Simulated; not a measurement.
# Sc2BC6: what a guessed cell relaxes into

Aim: relax a trial structure of Sc2BC6 and see where it ends.

Computed with an electronic-structure code (DFT PBE, scalar-relativistic, plane waves, PAW, unless a step's input says otherwise).

## 1. The structure to begin with

Symmetry: Fm-3m, No. 225, cubic system. Conventional cell: a = 7.681 Å, b = 7.681 Å, c = 7.681 Å, α = 90.00°, β = 90.00°, γ = 90.00°. Sc (site symmetry -43m) has 12 C at 2.72 Å as nearest neighbours. B (site symmetry m-3m) has 6 C at 1.70 Å as nearest neighbours. Around C (site symmetry 4mm) lie 1 B at 1.70 Å.

Coordinates:

```
CELL_PARAMETERS angstrom
0.00000 3.84042 3.84042
3.84042 0.00000 3.84042
3.84042 3.84042 0.00000
ATOMIC_POSITIONS crystal
Sc 0.25000 0.25000 0.25000
Sc 0.75000 0.75000 0.75000
B 0.00000 0.00000 0.00000
C 0.77911 0.22089 0.22089
C 0.22089 0.77911 0.77911
C 0.22089 0.77911 0.22089
C 0.77911 0.22089 0.77911
C 0.22089 0.22089 0.77911
C 0.77911 0.77911 0.22089
```

The cell is invented: species swapped into a database cell of Cs2AgF6 (Fm-3m, No. 225), with Sc on the Cs sites, B on the Ag sites and C on the F sites. Lengths come from tabulated atomic sizes and are only a guess.

## 2. The guess as it stands, on a coarse mesh

Input file input.yaml:

```yaml
crystal:
  lattice:
    - [0.0, 3.84041955, 3.84041955]
    - [3.84041955, 0.0, 3.84041955]
    - [3.84041955, 3.84041955, 0.0]
  atoms:
    - { symbol: Sc, position: [0.25, 0.25, 0.25] }
    - { symbol: Sc, position: [0.75, 0.75, 0.75] }
    - { symbol: B, position: [0.0, 0.0, 0.0] }
    - { symbol: C, position: [0.77910686, 0.22089314, 0.22089314] }
    - { symbol: C, position: [0.22089314, 0.77910686, 0.77910686] }
    - { symbol: C, position: [0.22089314, 0.77910686, 0.22089314] }
    - { symbol: C, position: [0.77910686, 0.22089314, 0.77910686] }
    - { symbol: C, position: [0.22089314, 0.22089314, 0.77910686] }
    - { symbol: C, position: [0.77910686, 0.77910686, 0.22089314] }
basis:
  ecutwfc: 420
kpoints:
  mp_grid: { grid: [4, 4, 4] }
hamiltonian:
  xc: pbe
scf:
  occupations: { method: gaussian, width: 0.1 }
  lower_state_search: "off"
output:
  forces: true
  stress: true
  eigenvalues: true
```

On the command line:

```console
$ dft run input.yaml --threads 1 --pin off --max-ram 2048MiB --backend cpu --events-out ev --progress --plain --runs-dir out
```

Log (excerpt; [...] marks lines left out):

```text
Warning: RAYON_NUM_THREADS=1 ignored (pool sized by the plan → 1); use --threads N
[...]
Pseudopotentials: kind: paw
Pseudopotential: Sc, paw, valence charge 11, recommended cutoff 420 eV (normal), Sc.paw
Pseudopotential: B, paw, valence charge 3, recommended cutoff 420 eV (normal), B.paw
Pseudopotential: C, paw, valence charge 4, recommended cutoff 420 eV (normal), C.paw
Functional definition: PBE
[...]
Crystal: 9 atoms, lattice volume = 113.283 Å³
Basis set: ecut = 420 eV, 2229 PW (Γ), exchange–correlation on 80×80×80 points (8 copies of the dense FFT grid, shifted against one another)
Bands: 34, of which v1, the nominal top of the filled ones, is band 25 counted from 1 (24 counted from 0)
Symmetry: 48 space group operations
[...]
Entropy (-TS):   -0.052377 eV (-5.820 meV/atom)
Fermi energy:    7.597629 eV
[...]
--- Forces (eV/Å), atoms counted from 1 ---
  atom   1  Sc     0.00000000     0.00000000    -0.00000000
  atom   2  Sc     0.00000000    -0.00000000     0.00000000
  atom   3  B      0.00000000     0.00000000    -0.00000000
  atom   4  C     -0.42151191    -0.00000000    -0.00000000
  atom   5  C      0.42151191     0.00000000     0.00000000
  atom   6  C      0.00000000    -0.42151191    -0.00000000
  atom   7  C     -0.00000000     0.42151191     0.00000000
  atom   8  C      0.00000000     0.00000000    -0.42151191
[...]
--- Stress (GPa, compression-positive) ---
      -18.533795      -0.000000       0.000000
       -0.000000     -18.533795      -0.000000
        0.000000      -0.000000     -18.533795
  P = ⅓ Tr σ = -18.5338 GPa (-185.338 kbar)
--- Band table (eV; the first three rows and the last of 8) ---
[...]
```

Run time: 4.5 s. Hardware: 1 thread of Arm Neoverse N1, shared host; peak memory 0.43 GiB.

The probe gives pressure -18.5 GPa, largest force 0.42 eV/Å, gap on this mesh none (metal). A guess like this is first relaxed loosely on the coarse mesh.

## 3. Spin check on a coarse mesh

Input file input.yaml:

```yaml
crystal:
  lattice:
    - [0.0, 3.84041955, 3.84041955]
    - [3.84041955, 0.0, 3.84041955]
    - [3.84041955, 3.84041955, 0.0]
  atoms:
    - { symbol: Sc, position: [0.25, 0.25, 0.25] }
    - { symbol: Sc, position: [0.75, 0.75, 0.75] }
    - { symbol: B, position: [0.0, 0.0, 0.0] }
    - { symbol: C, position: [0.77910686, 0.22089314, 0.22089314], spin: 1.0 }
    - { symbol: C, position: [0.22089314, 0.77910686, 0.77910686], spin: 1.0 }
    - { symbol: C, position: [0.22089314, 0.77910686, 0.22089314], spin: 1.0 }
    - { symbol: C, position: [0.77910686, 0.22089314, 0.77910686], spin: 1.0 }
    - { symbol: C, position: [0.22089314, 0.22089314, 0.77910686], spin: 1.0 }
    - { symbol: C, position: [0.77910686, 0.77910686, 0.22089314], spin: 1.0 }
basis:
  ecutwfc: 420
kpoints:
  mp_grid: { grid: [4, 4, 4] }
hamiltonian:
  xc: pbe
scf:
  occupations: { method: gaussian, width: 0.1 }
  lower_state_search: "off"
output:
  forces: true
  stress: true
  eigenvalues: true
  populations: true
magnetization:
  spin_polarized: true
```

On the command line:

```console
$ dft run input.yaml --threads 1 --pin off --max-ram 2048MiB --backend cpu --events-out ev --progress --plain --runs-dir out
```

Log (excerpt; [...] marks lines left out):

```text
[...]
SCF converged after 20 iterations
Magnetization: -0.0002 μB (24.4999 up, 24.5001 down)
Absolute magnetization: 0.0002 μB (∫|ρ↑−ρ↓|, with the PAW one-centre terms)
Spin contamination: 0.0000 ħ² per cell (⟨S²⟩ above its minimum at these occupations)
[...]
Free energy (F): -5914.922619 eV
[...]
E sigma→0 (E₀):  -5914.896431 eV
Entropy (-TS):   -0.052376 eV (-5.820 meV/atom)
Fermi energy:    7.597625 eV
[...]
--- Band table (eV; the first three rows and the last of 16) ---
[...]
--- Löwdin populations: 9 sites ---
  site symbol       q [e]    m [muB]
     0     Sc      9.9877    -0.0000
     1     Sc      9.9877    -0.0000
     2      B      3.0850     0.0000
     3      C      4.2844    -0.0000
     4      C      4.2844    -0.0000
     5      C      4.2844    -0.0000
     6      C      4.2844    -0.0000
     7      C      4.2844    -0.0000
     8      C      4.2844    -0.0000
  spilling = 0.004767 (of n_electrons = 49.000000)
```

It took 20 s on 1 thread of Arm Neoverse N1, shared host; peak memory 0.45 GiB.

By site:

```
atom  Löwdin electrons
 Sc1              9.99
 Sc2              9.99
  B3              3.08
  C4              4.28
  C5              4.28
  C6              4.28
  C7              4.28
  C8              4.28
  C9              4.28
```

The Löwdin counts miss 0.23 of the 49 electrons, which the atomic orbitals do not span, so they are no charges.

The same cell is solved with trial moments on C. The largest site moment that stays is 0.00 μB and the cell's total 0.00 μB. The workflow keeps spin only above 0.25 μB on a site, so the next run goes without spin.

(Continued in part 2 of 3.)
